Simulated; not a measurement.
**GePt3: symmetry broken, then relaxed**

The task, for GePt3: disturb the structure and relax it again.

Method: DFT PBE, scalar-relativistic, plane waves, PAW.

**1. The starting structure**

The structure is monoclinic, space group C2/m (No. 12). Conventional cell: a = 7.955 Å, b = 7.944 Å, c = 5.536 Å, α = 90.00°, β = 134.08°, γ = 90.00°. Ge (site symmetry m) has 6 Pt at 2.47 to 2.63 Å as nearest neighbours. Pt (site symmetry 2) is surrounded by 2 Ge at 2.58 Å and 8 Pt at 2.81 to 2.89 Å. Pt (site symmetry m) is surrounded by 2 Ge at 2.47 to 2.63 Å and 8 Pt at 2.81 to 2.89 Å. Pt (site symmetry 2) is surrounded by 2 Ge at 2.54 Å and 8 Pt at 2.82 to 2.89 Å.

Coordinates:

```cif
data_structure
_symmetry_space_group_name_H-M 'C2/m'
_symmetry_Int_Tables_number 12
_cell_length_a 7.9551
_cell_length_b 7.9440
_cell_length_c 5.5364
_cell_angle_alpha 90.000
_cell_angle_beta 134.075
_cell_angle_gamma 90.000
_cell_volume 251.36
loop_
_atom_site_label
_atom_site_type_symbol
_atom_site_symmetry_multiplicity
_atom_site_Wyckoff_symbol
_atom_site_fract_x
_atom_site_fract_y
_atom_site_fract_z
_atom_site_occupancy
Ge1 Ge 4 i 0.77231 0.50000 0.04713 1
Pt1 Pt 4 h 0.00000 0.26676 0.50000 1
Pt2 Pt 4 i 0.22145 0.50000 0.39236 1
Pt3 Pt 4 g 0.00000 0.80221 0.00000 1
```

It goes back to an entry of the Materials Project, which need not be the stable form.

It is the result of an earlier relaxation at this level (volume 15.71 Å³/atom; gap on the mesh: none (metal)).

**2. The reference cell**

Reference values: F = -83730.6111 eV; pressure -0.01 GPa; largest force 0.003 eV/Å; gap on the mesh none (metal). It was computed beforehand with the settings of the runs below.

**3. Breaking the symmetry**

All atoms moved at random, sigma 0.15 Å a component. Displacements in the unstrained cell, with the mean shift removed:

| atom | ux (Å) | uy (Å) | uz (Å) |
| --- | --- | --- | --- |
| Ge1 | 0.086 | 0.082 | 0.053 |
| Ge2 | -0.037 | -0.049 | 0.087 |
| Pt3 | -0.083 | 0.221 | -0.016 |
| Pt4 | 0.201 | 0.136 | 0.162 |
| Pt5 | -0.174 | -0.102 | -0.009 |
| Pt6 | -0.003 | -0.140 | -0.206 |
| Pt7 | 0.097 | -0.108 | 0.019 |
| Pt8 | -0.085 | -0.041 | -0.091 |

**4. The disturbed cell, one point**

input.yaml reads:

```yaml
crystal:
  lattice:
    - [3.979049974, -3.9720064195, 0.0585158871]
    - [3.979049974, 3.9720064195, 0.0585158871]
    - [-3.911193792, 0.0, 3.918432703]
  atoms:
    - { symbol: Ge, position: [0.2791237365, 0.2998751398, 0.5104696204] }
    - { symbol: Ge, position: [0.7399687198, 0.7275941963, 0.5244927887] }
    - { symbol: Pt, position: [0.2266845752, 0.7488294688, 0.4963507503] }
    - { symbol: Pt, position: [0.760962016, 0.3288075244, 0.5400601273] }
    - { symbol: Pt, position: [0.7116223281, 0.6859499223, 0.0489388844] }
    - { symbol: Pt, position: [0.2702740124, 0.2350965046, 0.8976563112] }
    - { symbol: Pt, position: [0.8302361193, 0.1985340809, 0.0045178346] }
    - { symbol: Pt, position: [0.1811284926, 0.7753131629, -0.0224863169] }
basis:
  ecutwfc: 420
kpoints:
  mp_grid: { grid: [8, 8, 8] }
hamiltonian:
  xc: pbe
scf:
  occupations: { method: gaussian, width: 0.15 }
output:
  forces: true
  stress: true
  eigenvalues: true
```

The run is started by

```
$ dft run input.yaml --threads 2 --pin off --max-ram 5120MiB --backend cpu --events-out ev --progress --plain --runs-dir out
```

Standard output, cut to the lines that bear on the results:

```text
Warning: RAYON_NUM_THREADS=2 ignored (pool sized by the plan → 2); use --threads N
[...]
Pseudopotentials: kind: paw
Pseudopotential: Ge, paw, valence charge 14, recommended cutoff 420 eV (normal), Ge.paw
Pseudopotential: Pt, paw, valence charge 18, recommended cutoff 420 eV (normal), Pt.paw
Functional definition: PBE
[...]
Crystal: 8 atoms, lattice volume = 125.678 Å³
Basis set: ecut = 420 eV, 2473 PW (Γ), exchange–correlation on 80×80×80 points (8 copies of the dense FFT grid, shifted against one another)
Bands: 82, of which v1, the nominal top of the filled ones, is band 68 counted from 1 (67 counted from 0)
Symmetry: 1 space group operations
Space group: P1 (ITA 1), of the structure as read, at distance tolerance 5.0e-5 Å
k-points: 260 of 512 (time reversal used)
[...]
SCF iter   1: F=—  HF=-83728.613371 eV  |F-HF|=—  |Δ(HF+E_count)|=         —  Δρ=5.92e-3  dr2=1.87e-2  ethr=1.77e-3  ⟨swp⟩=5.0  Hψ=70461  notcnv=0  defer=356
[...]
SCF iter   7: F=-83728.619848 eV  HF=-83728.619848 eV  |F-HF|=2.86e-8  |Δ(HF+E_count)|=   1.78e-7  Δρ=6.21e-6  dr2=6.39e-8  ethr=7.35e-11  ⟨swp⟩=7.7  Hψ=94173  notcnv=0
[...]
SCF converged after 7 iterations
Free energy (F): -83728.619848 eV
[...]
E sigma→0 (E₀):  -83728.611230 eV
Entropy (-TS):   -0.017235 eV (-2.154 meV/atom)
Fermi energy:    20.259886 eV
[...]
--- Forces (eV/Å), atoms counted from 1 ---
  atom   1  Ge     0.34125925    -0.47348708    -1.15201096
  atom   2  Ge     0.88479549     2.50791020    -1.16270848
  atom   3  Pt     0.65545066    -3.51172497    -1.07965916
  atom   4  Pt    -3.62407202    -2.06525557    -3.42375570
  atom   5  Pt     0.62329157     2.12006500     0.41593005
  atom   6  Pt     0.20057308     2.03079740     2.85171809
  atom   7  Pt    -1.07394690    -0.15669316    -0.39001430
  atom   8  Pt     1.99261782    -0.45163146     3.94052566
[...]
--- Stress (GPa, compression-positive) ---
       10.267744       4.350312       4.855988
        4.350312      12.186409       1.289383
        4.855990       1.289383      15.353170
  P = ⅓ Tr σ = 12.6024 GPa (126.024 kbar)
--- Band table (eV; the first three rows and the last of 260) ---
[...]
```

Run time: 76 s. Hardware: 2 threads of Intel Xeon Platinum 8488C (Sapphire Rapids), shared host; peak memory 1.9 GiB.

**5. Relaxation of the disturbed structure**

Changes to input.yaml since step 4:

```diff
@@ -26 +26,5 @@
   eigenvalues: true
+relax:
+  adjacent_minimum: "off"
+  f_tol: 0.01
+  max_steps: 80
```

The run is started by

```
$ dft run input.yaml --threads 2 --pin off --max-ram 5120MiB --backend cpu --events-out ev --progress --plain --runs-dir out
```

Standard output, cut to the lines that bear on the results:

```text
Warning: output.stress: scf.convergence.dr2_threshold = 1e-7 eV (the SCF's general default) is looser than the 8e-10 eV advised for a printed stress (1e-10 eV for each atom of the cell: 8). What an SCF threshold leaves in a stress goes as its square root, and in the free energy as the [...]
Warning: RAYON_NUM_THREADS=2 ignored (pool sized by the plan → 2); use --threads N
[...]
[... 4 set-up lines as earlier in the session ...]
[...]
Crystal: 8 atoms, lattice volume = 125.678 Å³
Basis set: ecut = 420 eV, 2473 PW (Γ), exchange–correlation on 80×80×80 points (8 copies of the dense FFT grid, shifted against one another)
Bands: 82, of which v1, the nominal top of the filled ones, is band 68 counted from 1 (67 counted from 0)
[... 2 set-up lines as earlier in the session ...]
[...]
  atom   8  Pt    -0.00005902    -0.00197701    -0.00026050
[...]
--- Stress (GPa, compression-positive) ---
        0.025474       0.001124      -0.022968
        0.001124      -0.017450      -0.000609
       -0.022968      -0.000609      -0.000164
  P = ⅓ Tr σ = 0.0026 GPa (0.026 kbar)
--- Band table (eV; the first three rows and the last of 260) ---
[...]
--- Relaxed structure (5 steps of the walk, 5 accepted, 0 SCFs on fresh bases) ---
  F+E_penalty+E_count = -83730.61112311 eV   max|allowed force component| = 2.491e-3 eV/Å
  atoms:
    - { symbol: Ge, position: [0.2724746531717256, 0.2724838411124832, 0.497683240219867] }
    - { symbol: Ge, position: [0.727523913474798, 0.7275146249489846, 0.5023153717968065] }
    - { symbol: Pt, position: [0.26672551507587616, 0.733239517611679, 0.4999974461030313] }
    - { symbol: Pt, position: [0.7332752292123805, 0.2667604125208117, 0.5000034379601167] }
    - { symbol: Pt, position: [0.7214581215735669, 0.7214623851544877, 0.050649778414635714] }
    - { symbol: Pt, position: [0.27854273493132586, 0.2785384030301914, 0.9493509287757158] }
    - { symbol: Pt, position: [0.8023356151316539, 0.19762820808697762, -3.6298094061077216e-5] }
    - { symbol: Pt, position: [0.19766421732867337, 0.8023726075343847, 3.6094823887959995e-5] }
```

Wall time 7.3 min (2 threads of Intel Xeon Platinum 8488C (Sapphire Rapids), shared host); peak memory 1.9 GiB.

Relaxation path:

```
step  E - E(step 1) (eV/cell)  largest force component (eV/Å)
   1                   0.0000                          3.9406
   2                  -1.7610                          0.8430
   3                  -1.9670                          0.1613
   4                  -1.9906                          0.0339
   5                  -1.9913                          0.0025
```

Step 1 is the start.

**6. Summary of results**

| quantity | value |
| --- | --- |
| cost of the disturbance | 248.9 meV/atom |
| end of the relaxation, from the reference | -0.0 meV/atom |
| final space group | C2/m (tolerance 0.05 Å; reference C2/m) |

The relaxation returns to the undisturbed structure, within 1.5 meV/atom: a sign of a true local minimum against this disturbance. Spin-orbit coupling is left out for Pt.
